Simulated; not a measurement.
# Tl: single points about a listed cell

A set of self-consistent runs on Tl under distortions that keep the symmetry, to map its energy surface near the listed cell.

Program: an electronic-structure code. Level of theory: DFT PBEsol, scalar-relativistic, plane waves, PAW. These are calculated values, not measurements.

## 1. The system as given

The structure is hexagonal, space group P6_3/mmc (No. 194). Conventional cell: a = 3.509 Å, b = 3.509 Å, c = 11.266 Å, α = 90.00°, β = 90.00°, γ = 120.00°. Tl (site symmetry -3m) is surrounded by 12 Tl at 3.47 to 3.51 Å. Tl (site symmetry -6m2) is surrounded by 12 Tl at 3.47 to 3.51 Å.

Coordinates:

```
CELL_PARAMETERS angstrom
3.50864 0.00000 0.00000
-1.75432 3.03857 0.00000
0.00000 0.00000 11.26560
ATOMIC_POSITIONS crystal
Tl 0.00000 0.00000 0.00000
Tl 0.33333 0.66667 0.25000
Tl 0.00000 0.00000 0.50000
Tl 0.66667 0.33333 0.75000
```

The structure comes from the Materials Project (structure only).

## 2. A distortion that keeps the symmetry

What differs from the listed cell: strain xx, yy, zz, yz, xz, xy = +3.6, +3.6, +5.1, +0.0, +0.0, +0.0 %.

The input, input.yaml:

```yaml
crystal:
  lattice:
    - [3.6366326764, 0.0, 0.0]
    - [-1.8183163382, 3.1494162819, 0.0]
    - [0.0, 0.0, 11.8455579564]
  atoms:
    - { symbol: Tl, position: [0.0, 0.0, 0.0] }
    - { symbol: Tl, position: [0.33333333, 0.66666667, 0.25] }
    - { symbol: Tl, position: [0.0, 0.0, 0.5] }
    - { symbol: Tl, position: [0.66666667, 0.33333333, 0.75] }
basis:
  ecutwfc: 420
kpoints:
  mp_grid: { grid: [15, 15, 4] }
hamiltonian:
  xc: pbesol
scf:
  occupations: { method: gaussian, width: 0.1 }
output:
  forces: true
  stress: true
  eigenvalues: true
```

Command:

```console
dft run input.yaml --threads 1 --pin off --max-ram 1331MiB --backend cpu --events-out ev --progress --plain --runs-dir out
```

The log of the run (excerpt; [...] marks lines left out):

```text
Warning: RAYON_NUM_THREADS=1 ignored (pool sized by the plan → 1); use --threads N
[...]
Pseudopotentials: kind: paw
Pseudopotential: Tl, paw, valence charge 13, recommended cutoff 420 eV (normal), Tl.paw
Functional definition: PBEsol
[...]
Crystal: 4 atoms, lattice volume = 135.670 Å³
Basis set: ecut = 420 eV, 2631 PW (Γ), exchange–correlation on 50×50×160 points (8 copies of the dense FFT grid, shifted against one another)
Bands: 32, of which v1, the nominal top of the filled ones, is band 26 counted from 1 (25 counted from 0)
Symmetry: 24 space group operations
Space group: P63/mmc (ITA 194), of the structure as read, at distance tolerance 5.1e-5 Å
k-points: 81 of 900
[...]
SCF iter   1: F=—  HF=-45182.327116 eV  |F-HF|=—  |Δ(HF+E_count)|=         —  Δρ=2.15e-3  dr2=7.94e-3  ethr=1.77e-3  ⟨swp⟩=6.0  Hψ=10512  notcnv=0
[...]
SCF iter   6: F=-45182.319762 eV  HF=-45182.319762 eV  |F-HF|=1.63e-8  |Δ(HF+E_count)|=   4.06e-8  Δρ=2.68e-6  dr2=2.71e-8  ethr=1.92e-10  ⟨swp⟩=6.3  Hψ=9408  notcnv=0
[...]
SCF converged after 6 iterations
Free energy (F): -45182.319762 eV
[...]
E sigma→0 (E₀):  -45182.314072 eV
Entropy (-TS):   -0.011380 eV (-2.845 meV/atom)
Fermi energy:    7.982569 eV
[...]
--- Forces (eV/Å), atoms counted from 1 ---
  atom   1  Tl     0.00000000    -0.00000000    -0.00000000
  atom   2  Tl     0.00000000    -0.00000000     0.00000000
  atom   3  Tl     0.00000000     0.00000000     0.00000000
  atom   4  Tl    -0.00000000     0.00000000     0.00000000
[...]
--- Stress (GPa, compression-positive) ---
       -4.076566       0.000000       0.000000
        0.000000      -4.076566       0.000000
        0.000000       0.000000      -4.039762
  P = ⅓ Tr σ = -4.0643 GPa (-40.643 kbar)
--- Band table (eV; the first three rows and the last of 81) ---
[...]
```

It took 11 s on 1 thread of an x86-64 CPU, shared host; peak memory 0.59 GiB.

## 3. A distortion that keeps the symmetry

Against the listed cell: strain xx, yy, zz, yz, xz, xy = +1.9, +1.9, +4.9, +0.0, +0.0, +0.0 %.

Edit input.yaml of step 2 so:

```diff
@@ -2,5 +2,5 @@
   lattice:
-    - [3.6366326764, 0.0, 0.0]
-    - [-1.8183163382, 3.1494162819, 0.0]
-    - [0.0, 0.0, 11.8455579564]
+    - [3.5748104823, 0.0, 0.0]
+    - [-1.7874052412, 3.0958766913, 0.0]
+    - [0.0, 0.0, 11.8160420722]
   atoms:
@@ -22 +22,2 @@
   eigenvalues: true
+  populations: true
```

Command:

```console
dft run input.yaml --threads 1 --pin off --max-ram 1331MiB --backend cpu --events-out ev --progress --plain --runs-dir out
```

The log of the run (excerpt; [...] marks lines left out):

```text
Warning: RAYON_NUM_THREADS=1 ignored (pool sized by the plan → 1); use --threads N
[...]
[... 3 set-up lines as earlier in the session ...]
[...]
Crystal: 4 atoms, lattice volume = 130.770 Å³
Basis set: ecut = 420 eV, 2529 PW (Γ), exchange–correlation on 48×48×160 points (8 copies of the dense FFT grid, shifted against one another)
Bands: 32, of which v1, the nominal top of the filled ones, is band 26 counted from 1 (25 counted from 0)
[... 2 set-up lines as earlier in the session ...]
k-points: 81 of 900
[...]
SCF iter   1: F=—  HF=-45182.444334 eV  |F-HF|=—  |Δ(HF+E_count)|=         —  Δρ=2.37e-3  dr2=9.48e-3  ethr=1.77e-3  ⟨swp⟩=6.0  Hψ=10860  notcnv=0
[...]
SCF iter   6: F=-45182.436697 eV  HF=-45182.436697 eV  |F-HF|=1.99e-8  |Δ(HF+E_count)|=   2.10e-7  Δρ=5.13e-6  dr2=3.15e-8  ethr=1.92e-10  ⟨swp⟩=6.7  Hψ=11942  notcnv=0
[...]
SCF converged after 6 iterations
Free energy (F): -45182.436697 eV
[...]
E sigma→0 (E₀):  -45182.431879 eV
Entropy (-TS):   -0.009638 eV (-2.409 meV/atom)
Fermi energy:    8.415415 eV
[...]
--- Forces (eV/Å), atoms counted from 1 ---
  atom   1  Tl     0.00000000     0.00000000     0.00000000
  atom   2  Tl     0.00000000    -0.00000000     0.00000000
  atom   3  Tl     0.00000000     0.00000000    -0.00000000
  atom   4  Tl    -0.00000000     0.00000000     0.00000000
[...]
--- Stress (GPa, compression-positive) ---
       -3.526489       0.000000       0.000000
        0.000000      -3.526489       0.000000
        0.000000       0.000000      -3.669850
  P = ⅓ Tr σ = -3.5743 GPa (-35.743 kbar)
--- Band table (eV; the first three rows and the last of 81) ---
[...]
--- Löwdin populations: 4 sites ---
  site symbol       q [e]
     0     Tl     12.9823
     1     Tl     12.9870
     2     Tl     12.9823
     3     Tl     12.9870
  spilling = 0.001181 (of n_electrons = 52.000000)
```

It took 13 s on 1 thread of an x86-64 CPU, shared host; peak memory 0.58 GiB.

Site by site:

```csv
atom,Löwdin electrons
Tl1,12.98
Tl2,12.99
Tl3,12.98
Tl4,12.99
```

## 4. Summary of results

```
step                                  case  energy (meV/atom)  pressure (GPa)  largest force (eV/Å)  gap on the mesh (eV)
   2  a distortion that keeps the symmetry               +0.0            -4.1                  0.00                  0.00
   3  a distortion that keeps the symmetry              -29.5            -3.6                  0.00                  0.00
```

Energies are counted from step 2, with the smearing taken to zero. A gap of 0.00 means none on the mesh at this level.

In words: The distorted cells of the listed formula and level show no gap on the mesh. The runs treat Tl without spin-orbit coupling.
